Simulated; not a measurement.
# HfOs (Pm-3m): cell relaxations under several functionals

Aim: cell relaxations under several functionals, for HfOs (Pm-3m), run from a script.

Computed with the Python package of the program. The levels of theory stand in the script.

## Step 1: Starting point

Symmetry: Pm-3m, No. 221, cubic system. Conventional cell: a = 3.239 Å, b = 3.239 Å, c = 3.239 Å, α = 90.00°, β = 90.00°, γ = 90.00°. Around Hf (site symmetry m-3m) lie 8 Os at 2.81 Å. Os (site symmetry m-3m) has 8 Hf at 2.81 Å as nearest neighbours.

The script holds or builds the structure itself.

## Step 2: Script

hfos.py

```python
"""Relaxed cell of HfOs under several functionals."""

import dft as az
import numpy as np

def edges_and_angles(cell):
    cell = np.asarray(cell)
    a, b, c = np.linalg.norm(cell, axis=1)
    cosines = cell[1] @ cell[2] / (b * c), cell[0] @ cell[2] / (a * c), cell[0] @ cell[1] / (a * b)
    return (a, b, c, *np.degrees(np.arccos(cosines)))


def main() -> None:
    vectors = np.array([
        [3.239, 0.0, 0.0],
        [0.0, 3.239, 0.0],
        [0.0, 0.0, 3.239],
    ])
    structure = (
        az.Lattice.of(vectors)
        .atom("Hf", (0.0, 0.0, 0.0))
        .atom("Os", (0.5, 0.5, 0.5))
    )

    setup = (
        structure.calculation()
        .kpoints(mesh=(7, 7, 7))
        .basis(470)
        .occupations("fermi_dirac", width=0.15)
        .relax(cell=True, force_tolerance=0.02)
    )

    levels = [("r2scan", "d4"), ("lda", "none"), ("r2scan", "none")]
    print("level            a       b       c    alpha   beta  gamma  V/atom  steps")
    for name, dispersion in levels:
        seen = []
        run = setup.functional(name, dispersion=dispersion).session().plan()
        out = run.execute(on_event=lambda e: seen.append(e) if e["event"] == "relax_step" else None)
        cell = out.lattice.cell_ang
        label = name if dispersion == "none" else f"{name}+{dispersion}"
        print("{:13s} {:7.4f} {:7.4f} {:7.4f} {:6.2f} {:6.2f} {:6.2f}".format(label, *edges_and_angles(cell)), f"{abs(np.linalg.det(cell)) / len(out.lattice.sites):7.3f} {len(seen):5d}")


if __name__ == "__main__":
    main()
```

## Step 3: The input behind the calls

The package turns the script's settings into the engine's input (first run):

```yaml
crystal:
  lattice:
    - [3.239, 0.0, 0.0]
    - [0.0, 3.239, 0.0]
    - [0.0, 0.0, 3.239]
  atoms:
    - { symbol: Hf, position: [0.0, 0.0, 0.0] }
    - { symbol: Os, position: [0.5, 0.5, 0.5] }
basis:
  ecutwfc: 470.0
kpoints:
  mp_grid:
    grid: [7, 7, 7]
hamiltonian:
  xc: r2scan
  dispersion: d4
scf:
  occupations:
    method: fermi_dirac
    width: 0.15
relax:
  f_tol: 0.02
  cell: {}
```

## Step 4: Launch

Run with:

```sh
$ python hfos.py
```

The log of the run:

```text
level            a       b       c    alpha   beta  gamma  V/atom  steps
DeckWarning: basis.ecutwfc = 470 eV is below the records' recommended 500 eV, and the density's cutoff is lower with it unless basis.ecutrho_ratio is high enough to keep the records' density cutoff: compare with a run at a higher cutoff
r2scan+d4      3.2398  3.2398  3.2398  90.00  90.00  90.00  17.003     4
lda            3.2019  3.2019  3.2019  90.00  90.00  90.00  16.413     6
r2scan         3.2452  3.2452  3.2452  90.00  90.00  90.00  17.089     4
```

(Warnings from the package without file and line.)

Run time: 19 s. Hardware: 1 thread of Intel Xeon Platinum 8488C (Sapphire Rapids), shared host; peak memory 0.52 GiB.

## Step 5: Inputs of later runs

The engine's inputs for the other runs:

Run 2, against run 1:

```diff
@@ -15,2 +15,2 @@
-  xc: r2scan
-  dispersion: d4
+  xc: lda
+  dispersion: none
```

Run 3, against run 1:

```diff
@@ -16 +16 @@
-  dispersion: d4
+  dispersion: none
```

Lines on the test bed's own set-up are left out of the output.

## Step 6: The engine's runs

From the records of these 3 runs:

| run | functional | dispersion | energy (eV/atom) | final volume (Å³/atom) | pressure (GPa) | SCF cycles in all | CPU time (s) |
| --- | --- | --- | --- | --- | --- | --- | --- |
| 1 | r2scan | d4 | -13566.2637 | 17.00 | 0.00 | 24 | 6.1 |
| 2 | lda | none | -13298.3466 | 16.41 | 0.00 | 41 | 5 |
| 3 | r2scan | none | -13566.1297 | 17.09 | -0.04 | 29 | 6.2 |

Energies are free energies F = E - TS of the smeared occupations. Totals hang on method, basis and potentials, so only like runs compare.

## Step 7: How the relaxation of run 1 went

The steps of the relaxation:

| step | E - E(step 1) (eV/cell) | largest force component (eV/Å) | pressure (GPa) | volume (Å³) |
| --- | --- | --- | --- | --- |
| 1 | 0.0000 | 0.0000 | 0.18 | 33.98 |
| 2 | 0.0002 | 0.0000 | -0.56 | 34.09 |
| 3 | 0.0000 | 0.0000 | 0.00 | 34.01 |
| 4 | 0.0000 | 0.0000 | 0.00 | 34.01 |

Step 1 is the start. Step 4 repeats the geometry before it on a plane-wave basis chosen anew for that cell, so its energy need not be comparable with the rows above. Step 2 was tried and not accepted. The cutoff lies under the recommended one, as the log warns, so the cell and pressures carry a basis error.

|  | before | after | change |
| --- | --- | --- | --- |
| a (Å) | 3.239 | 3.240 | 0.0 % |
| b (Å) | 3.239 | 3.240 | 0.0 % |
| c (Å) | 3.239 | 3.240 | 0.0 % |
| volume (Å³/atom) | 16.99 | 17.00 | +0.1 % |
| shortest distance (Å) | 2.805 | 2.806 | 0.0 % |
| space group (0.01 Å) | Pm-3m | Pm-3m | same |

Forces and stress were held to the start's 48 operations: a distortion of lower symmetry was not tested.

## Step 8: The relaxation of run 3, step by step

Step by step:

```
step  energy from step 1 (eV/cell)  largest force component (eV/Å)  pressure (GPa)  volume (Å³)
   1                        0.0000                          0.0000            1.35        33.98
   2                        0.0068                          0.0000           -3.91        34.76
   3                       -0.0007                          0.0000           -0.04        34.18
   4                       -0.0008                          0.0000           -0.04        34.18
```

Step 1 is the start. Step 4 repeats the geometry before it on a plane-wave basis chosen anew for that cell, so its energy need not be comparable with the rows above. Step 2 was tried and not accepted. The cutoff lies under the recommended one, as the log warns, so the cell and pressures carry a basis error.

|  | before | after | change |
| --- | --- | --- | --- |
| a (Å) | 3.239 | 3.245 | +0.2 % |
| b (Å) | 3.239 | 3.245 | +0.2 % |
| c (Å) | 3.239 | 3.245 | +0.2 % |
| volume (Å³/atom) | 16.99 | 17.09 | +0.6 % |
| shortest distance (Å) | 2.805 | 2.810 | +0.2 % |
| space group (0.01 Å) | Pm-3m | Pm-3m | same |

The run keeps the 48 symmetry operations of the start, so it could not have lowered the symmetry.

## Step 9: Results

```
                                 quantity                 value
                            runs compared                     3
HfOs (run 1): relaxed volume, space group  17.00 Å³/atom, Pm-3m
HfOs (run 2): relaxed volume, space group  16.41 Å³/atom, Pm-3m
HfOs (run 3): relaxed volume, space group  17.09 Å³/atom, Pm-3m
```

**Reading.** Runs 1, 3: each has a cutoff under the recommended one, so what rests on them isn't a property of the system. From smallest to largest: LDA (16.41 Å³ an atom, -3.4 % against the start), r2SCAN+D4 (17.00 Å³ an atom, +0.1 % against the start) and r2SCAN (17.09 Å³ an atom, +0.6 % against the start). The spread is 4.1 % in volume. The cutoff lies under the one recommended for these potentials in some of the runs. Forces vanish by symmetry, so the ions can't move, and the end may be a saddle. For a metal this k-point mesh is coarse: on a finer one energies can move by several to tens of meV an atom and pressures by half a GPa or more, differences at one mesh by less. Spin-orbit coupling, which matters for elements this heavy, is left out.
